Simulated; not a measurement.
# C₂H₆ClSc: trial inputs and their diagnosis

Aim: try 4 inputs for C₂H₆ClSc as typed, read how each ends, and find what has to change.

Computed with an electronic-structure code, Gaussian basis. Level: the settings change from run to run.

## Step 1: The geometry

The structure was relaxed beforehand with PBE0-D4 in a triple-zeta def2 set.

SMILES `[CH3][Sc]([CH3])[Cl]`, 10 atoms, charge 0, spin multiplicity 1.

Atoms are counted from 1 here; the program's logs count them from 0.

Bond lengths: C1–Sc2 2.165 Å, C1–H5 1.097 Å, C1–H6 1.098 Å, C1–H7 1.099 Å, Sc2–C3 2.164 Å, Sc2–Cl4 2.315 Å, C3–H8 1.097 Å, C3–H9 1.097 Å, C3–H10 1.099 Å. Angles: Sc2–C1–H5 113.3°, Sc2–C1–H6 111.5°, Sc2–C1–H7 110.7°, H5–C1–H6 107.8°, H5–C1–H7 106.6°, H6–C1–H7 106.5°, C1–Sc2–C3 115.4°, C1–Sc2–Cl4 122.5°, C3–Sc2–Cl4 122.1°, Sc2–C3–H8 111.8°, Sc2–C3–H9 112.5°, Sc2–C3–H10 111.2°, H8–C3–H9 107.6°, H8–C3–H10 107.1°, H9–C3–H10 106.3°.

## Step 2: Attempt 1

The input, in.yaml:

```yaml
crystal:
  periodic: [false, false, false]
  atoms:
    - {symbol: C, position_ang: [-0.973115, 1.517437, -0.428658]}
    - {symbol: Sc, position_ang: [-0.292259, -0.533085, -0.559364]}
    - {symbol: C, position_ang: [1.219024, -1.102716, 0.880811]}
    - {symbol: Cl, position_ang: [-1.144921, -2.029751, -2.106386]}
    - {symbol: H, position_ang: [-2.005637, 1.654980, -0.771193]}
    - {symbol: H, position_ang: [-0.906367, 1.899565, 0.598293]}
    - {symbol: H, position_ang: [-0.346142, 2.174916, -1.047937]}
    - {symbol: H, position_ang: [1.354157, -0.336860, 1.654968]}
    - {symbol: H, position_ang: [0.983587, -2.048179, 1.385903]}
    - {symbol: H, position_ang: [2.194775, -1.247408, 0.396462]}
basis:
  gaussian: {orbitals: def2-TZVPP, fitting: {mean_field: cc-pVTZ-jkfit}, final_grid: {core_spheres: 8, valence_spheres: 7, degree: 23}}
hamiltonian: {xc: {name: wB97X-V}}
```

Launch:

```console
$ dft run in.yaml --threads 4 --pin off --events-out ev --progress --plain --max-ram 10444MiB
```

The program printed:

```text
Functional definition: wB97X-V
  name "wB97X-V"
  cite "Mardirossian & Head-Gordon, Phys. Chem. Chem. Phys. 16, 9904 (2014) doi:10.1039/C3CP54374A"
  cite "Becke, J. Chem. Phys. 107, 8554 (1997) doi:10.1063/1.475007"
  cite "Vydrov & Van Voorhis, J. Chem. Phys. 133, 244103 (2010) doi:10.1063/1.3521275"
  parameter omega = 0.3/bohr
  parameter cx = 0.167
  parameter cx1 = 0.603
  parameter cx2 = 1.194
  parameter css0 = 0.556
  parameter css1 = -0.257
  parameter cos0 = 1.219
  parameter cos1 = -1.850
  parameter b = 6.0
  parameter c = 0.01
  exchange = spin_sum(e_x_unif_sr(omega)*poly(b97_u_x, 1 - cx, cx1, cx2)) + cx*exact_x_sr(omega) + exact_x_lr(omega)
  correlation = spin_sum(e_c_pw_same_spin*poly(b97_u_same, css0, css1))
      + integral(e_c_pw_opposite_spin*poly(b97_u_opposite, cos0, cos1)) + vv10(b, c)
Error: <dir> the basis set cc-pVTZ-JKFIT has no functions for Sc
```

Wall time 0.1 s (4 threads of AMD EPYC 7B13, shared host).

**Diagnosis.** Refused before any calculation. The fitting set named has no entry for an element of this molecule. Cure: leave the fitting key out, or name a set that covers all elements and suits the basis.

## Step 3: Attempt 2

The input, in.yaml:

```yaml
crystal:
  periodic: [false, false, false]
  atoms:
    - {symbol: C, position_ang: [-1.055998, 1.424812, -0.459013]}
    - {symbol: Sc, position_ang: [-0.278168, -0.435928, -0.604912]}
    - {symbol: C, position_ang: [1.237720, -1.156338, 1.026259]}
    - {symbol: Cl, position_ang: [-1.156552, -1.915244, -2.354332]}
    - {symbol: H, position_ang: [-2.045727, 1.797252, -0.785803]}
    - {symbol: H, position_ang: [-0.997511, 2.000623, 0.544636]}
    - {symbol: H, position_ang: [-0.382926, 2.289904, -1.085094]}
    - {symbol: H, position_ang: [1.629923, -0.245175, 1.992686]}
    - {symbol: H, position_ang: [1.083305, -2.242698, 1.398736]}
    - {symbol: H, position_ang: [2.457679, -1.420840, 0.385224]}
basis:
  gaussian: {orbitals: ANO-RCC-VTZP}
hamiltonian: {xc: {name: LC-wPBE}}
relax: {f_tol: 0.0001, max_steps: 1}
output: {forces: true}
```

The command is unchanged.

The program printed:

```text
Functional definition: LC-wPBE
  name "LC-wPBE"
  cite "Vydrov & Scuseria, J. Chem. Phys. 125, 234109 (2006) doi:10.1063/1.2409292"
  cite "Heyd & Scuseria, J. Chem. Phys. 120, 7274 (2004) doi:10.1063/1.1668634"
  cite "Ernzerhof & Perdew, J. Chem. Phys. 109, 3313 (1998) doi:10.1063/1.476928"
  cite "Perdew, Burke & Ernzerhof, Phys. Rev. Lett. 77, 3865 (1996) doi:10.1103/PhysRevLett.77.3865"
  parent pbe
  parameter omega = 0.4/bohr
  exchange = pbe_x_sr(omega) + exact_x_lr(omega)
  correlation = pbe_c
1629 factors; their error is unknown
748 factors; integrals over basis functions are off by at most 1.8e-5 eV
mean field evaluation 1: about -35516.2271 eV, gradient 5.2e1 eV
mean field evaluation 2: about -35517.8212 eV, gradient 4.9e1 eV
mean field evaluation 4: about -35523.1015 eV, gradient 1.9e0 eV
mean field evaluation 8: about -35523.1291 eV, gradient 9.4e-2 eV
mean field evaluation 16: about -35523.0919 eV, gradient 9.7e-4 eV
mean field -35523.09190129 eV, -1305.4495489558 hartree, gradient 6.8e-5 eV, S^2 0.000000; 0 other end points of the search recorded, 0 dependent functions left out
the calculation of the forces begins
reference -35523.09190130 eV, -1305.4495489562 hartree; 28, 28 occupied and 209, 209 virtual orbitals, 1629 factors
relax step   1: F+E_penalty+E_count = -35523.09190129 eV  Δ(F+E_penalty+E_count) = +0.000e0 eV  max|allowed force component| = 6.106e0 eV/Å  Δτ_max = 0.0000 Å  (34 SCF iters, accepted)
Error: geometry relaxation did not converge after 1 steps: max|allowed force component| = 6.11e0 eV/Å (threshold 1.0e-4). Raise `relax.max_steps` over both its present limit and 1, loosen `relax.f_tol`, or start from a geometry closer to equilibrium. Where this run's directory can be resumed (`checkpoint.write`), a resume goes on for up to `relax.max_steps` more
```

Run time: 14 s. Hardware: 4 threads of AMD EPYC 7B13, shared host; peak memory 0.87 GiB.

What is wrong: The run did not converge. The relaxation is allowed too few steps for its threshold. The start was also shaken off the relaxed geometry, so there is far to go. Its coordinates are also moved off the relaxed structure. Fix: raise relax.max_steps.

## Step 4: Attempt 3

The input, in.yaml:

```yaml
crystal:
  periodic: [false, false, false]
  atoms:
    - {symbol: C, position_ang: [-0.973115, 1.517437, -0.428658]}
    - {symbol: Sc, position_ang: [-0.292259, -0.533085, -0.559364]}
    - {symbol: C, position_ang: [1.219024, -1.102716, 0.880811]}
    - {symbol: Cl, position_ang: [-1.144921, -2.029751, -2.106386]}
    - {symbol: H, position_ang: [-2.005637, 1.654980, -0.771193]}
    - {symbol: H, position_ang: [-0.906367, 1.899565, 0.598293]}
    - {symbol: H, position_ang: [-0.346142, 2.174916, -1.047937]}
    - {symbol: H, position_ang: [1.354157, -0.336860, 1.654968]}
    - {symbol: H, position_ang: [0.983587, -2.048179, 1.385903]}
    - {symbol: H, position_ang: [2.194775, -1.247408, 0.396462]}
basis:
  gaussian: {orbitals: def2-SVP}
hamiltonian: {xc: {name: B2PLYP}, dispersion: d2}
output: {forces: true}
```

Launched as before.

The program printed:

```text
Error: YAML parse error: error: line 16 column 47: hamiltonian.dispersion: `d2` is not `none`, `rvv10`, `d3bj`, `d3bjatm`, `d4` or a map `{method: …, s8: …, a1: …, a2_bohr: …}` (numbers without units, a2 in bohr) or `{method: …, functional: …}`
  --> <input>:16:47
   |
14 | basis:
15 |   gaussian: {orbitals: def2-SVP}
16 | hamiltonian: {xc: {name: B2PLYP}, dispersion: d2}
   |                                               ^ hamiltonian.dispersion: `d2` is not `none`, `rvv10`, `d3bj`, `d3bjatm`, `d4` or a map `{method: …, s8: …, a1: …, a2_bohr: …}` (numbers without units, a2 in bohr) or `{method: …, functional: …}`
17 | output: {forces: true}
   |
```

Wall time 0.05 s (4 threads of AMD EPYC 7B13, shared host).

**Diagnosis.** Refused before any calculation. d2 isn't among the dispersion terms that the program offers. To mend it, name d3bj, d3bjatm, d4 or rvv10, or leave the key out.

## Step 5: Attempt 4

The input, in.yaml:

```yaml
crystal:
  periodic: [false, false, false]
  atoms:
    - {symbol: C, position_ang: [-0.973115, 1.517437, -0.428658]}
    - {symbol: Sc, position_ang: [-0.292259, -0.533085, -0.559364]}
    - {symbol: C, position_ang: [1.219024, -1.102716, 0.880811]}
    - {symbol: Cl, position_ang: [-1.144921, -2.029751, -2.106386]}
    - {symbol: H, position_ang: [-2.005637, 1.654980, -0.771193]}
    - {symbol: H, position_ang: [-0.906367, 1.899565, 0.598293]}
    - {symbol: H, position_ang: [-0.346142, 2.174916, -1.047937]}
    - {symbol: H, position_ang: [1.354157, -0.336860, 1.654968]}
    - {symbol: H, position_ang: [0.983587, -2.048179, 1.385903]}
    - {symbol: H, position_ang: [2.194775, -1.247408, 0.396462]}
basis:
  gaussian: {orbitals: cc-pVDZ, final_grid: {core_spheres: 1, valence_spheres: 1, degree: 3}}
magnetization: {spin_polarized: true, initial_magnetization: 2}
hamiltonian: {xc: {name: wB97M-V}}
output: {forces: true}
```

Same command.

The program printed:

```text
Functional definition: wB97M-V
  name "wB97M-V"
  cite "Mardirossian & Head-Gordon, J. Chem. Phys. 144, 214110 (2016) doi:10.1063/1.4952647"
  cite "Becke, J. Chem. Phys. 107, 8554 (1997) doi:10.1063/1.475007"
  cite "Vydrov & Van Voorhis, J. Chem. Phys. 133, 244103 (2010) doi:10.1063/1.3521275"
  # Of w^i u^j: cxij and so on, Table III.
  parameter omega = 0.3/bohr
  parameter cx = 0.15
  parameter cx01 = 1.007
  parameter cx10 = 0.259
  parameter css00 = 0.443
  parameter css04 = -1.437
  parameter css10 = -4.535
  parameter css20 = -3.390
  parameter css43 = 4.278
  parameter cos00 = 1.000
  parameter cos10 = 1.358
  parameter cos20 = 2.924
  parameter cos21 = -8.812
  parameter cos60 = -1.390
  parameter cos61 = 9.142
  parameter b = 6.0
  parameter c = 0.01
  gx(w, u) = 1 - cx + cx01*u + cx10*w
  gss(w, u) = css00 + css04*u^4 + css10*w + css20*w^2 + css43*w^4*u^3
  gos(w, u) = cos00 + cos10*w + (cos20 + cos21*u)*w^2 + (cos60 + cos61*u)*w^6
  exchange = spin_sum(e_x_unif_sr(omega)*gx(b97_w, b97_u_x)) + cx*exact_x_sr(omega) + exact_x_lr(omega)
  correlation = spin_sum(e_c_pw_mod_same_spin*gss(b97_w, b97_u_same))
      + integral(e_c_pw_mod_opposite_spin*gos(b97_w_opposite, b97_u_opposite)) + vv10(b, c)
1182 factors; integrals over basis functions are off by at most 1.2e-3 eV
376 factors; integrals over basis functions are off by at most 7.9e-6 eV
mean field evaluation 1: about -35385.7031 eV, gradient 2.7e1 eV
mean field evaluation 2: about -35387.8928 eV, gradient 2.1e1 eV
mean field evaluation 4: about -35390.1089 eV, gradient 1.6e0 eV
mean field evaluation 8: about -35404.4976 eV, gradient 2.8e1 eV
mean field evaluation 16: about -35424.5909 eV, gradient 9.6e-1 eV
mean field evaluation 32: about -35425.0442 eV, gradient 3.8e-1 eV
mean field evaluation 64: about -35424.1056 eV, gradient 6.7e0 eV
mean field -35425.05279641 eV, -1301.8466783050 hartree, gradient 2.8e-5 eV, S^2 2.185351; 6 other end points of the search recorded, 0 dependent functions left out
the calculation of the forces begins
reference -35425.05287877 eV, -1301.8466813315 hartree; 29, 27 occupied and 90, 92 virtual orbitals, 1182 factors
Total energy: -35425.05287877 eV, -1301.8466813315 hartree
Atom 0 at    -0.973115     1.517437    -0.428658 Å, force    -4.729128     3.577363     0.070516 eV/Å
Atom 1 at    -0.292259    -0.533085    -0.559364 Å, force     0.946210     2.500502     3.011057 eV/Å
Atom 2 at     1.219024    -1.102716     0.880811 Å, force     4.210291    -5.031885     2.462912 eV/Å
Atom 3 at    -1.144921    -2.029751    -2.106386 Å, force     0.957428     0.450079    -0.130745 eV/Å
Atom 4 at    -2.005637     1.654980    -0.771193 Å, force     2.298633    -0.340964     0.176462 eV/Å
Atom 5 at    -0.906367     1.899565     0.598293 Å, force     1.307528    -0.924088    -3.159751 eV/Å
Atom 6 at    -0.346142     2.174916    -1.047937 Å, force    -0.297706    -3.448767     1.269549 eV/Å
Atom 7 at     1.354157    -0.336860     1.654968 Å, force    -0.417087    -1.355646    -2.143132 eV/Å
Atom 8 at     0.983587    -2.048179     1.385903 Å, force    -0.514221     2.308118    -1.372212 eV/Å
Atom 9 at     2.194775    -1.247408     0.396462 Å, force    -3.761946     2.265288    -0.184656 eV/Å
Dipole moment:     0.398711     0.619410     0.759937 e Å
```

It took 48 s on 4 threads of AMD EPYC 7B13, shared host.

**Diagnosis.** It ended without an error, which proves nothing about the input. The integration grid is far too coarse. It also asks for charge 0 and multiplicity 3, another species or state than the molecule above. Its energy carries the error of the grid. To mend it, drop final_grid and take the default grid, and set charge and spin to those of the species named.

## Step 6: Summary

```
attempt                 level          ended                                                               cause    time
      1    wB97X-V/def2-TZVPP        refused  the fitting set named has no entry for an element of this molecule   0.1 s
      2  LC-wPBE/ANO-RCC-VTZP  not converged           the relaxation is allowed too few steps for its threshold    14 s
      3       B2PLYP/def2-SVP        refused         d2 isn't among the dispersion terms that the program offers  0.05 s
      4       wB97M-V/cc-pVDZ      converged                              the integration grid is far too coarse    48 s
```

In words: 2 refused, 1 not converged, 1 converged. A refusal costs next to no computing time. The dangerous case is the input that converges on a wrong geometry, charge, spin, basis or grid: often only a look at the input shows it.
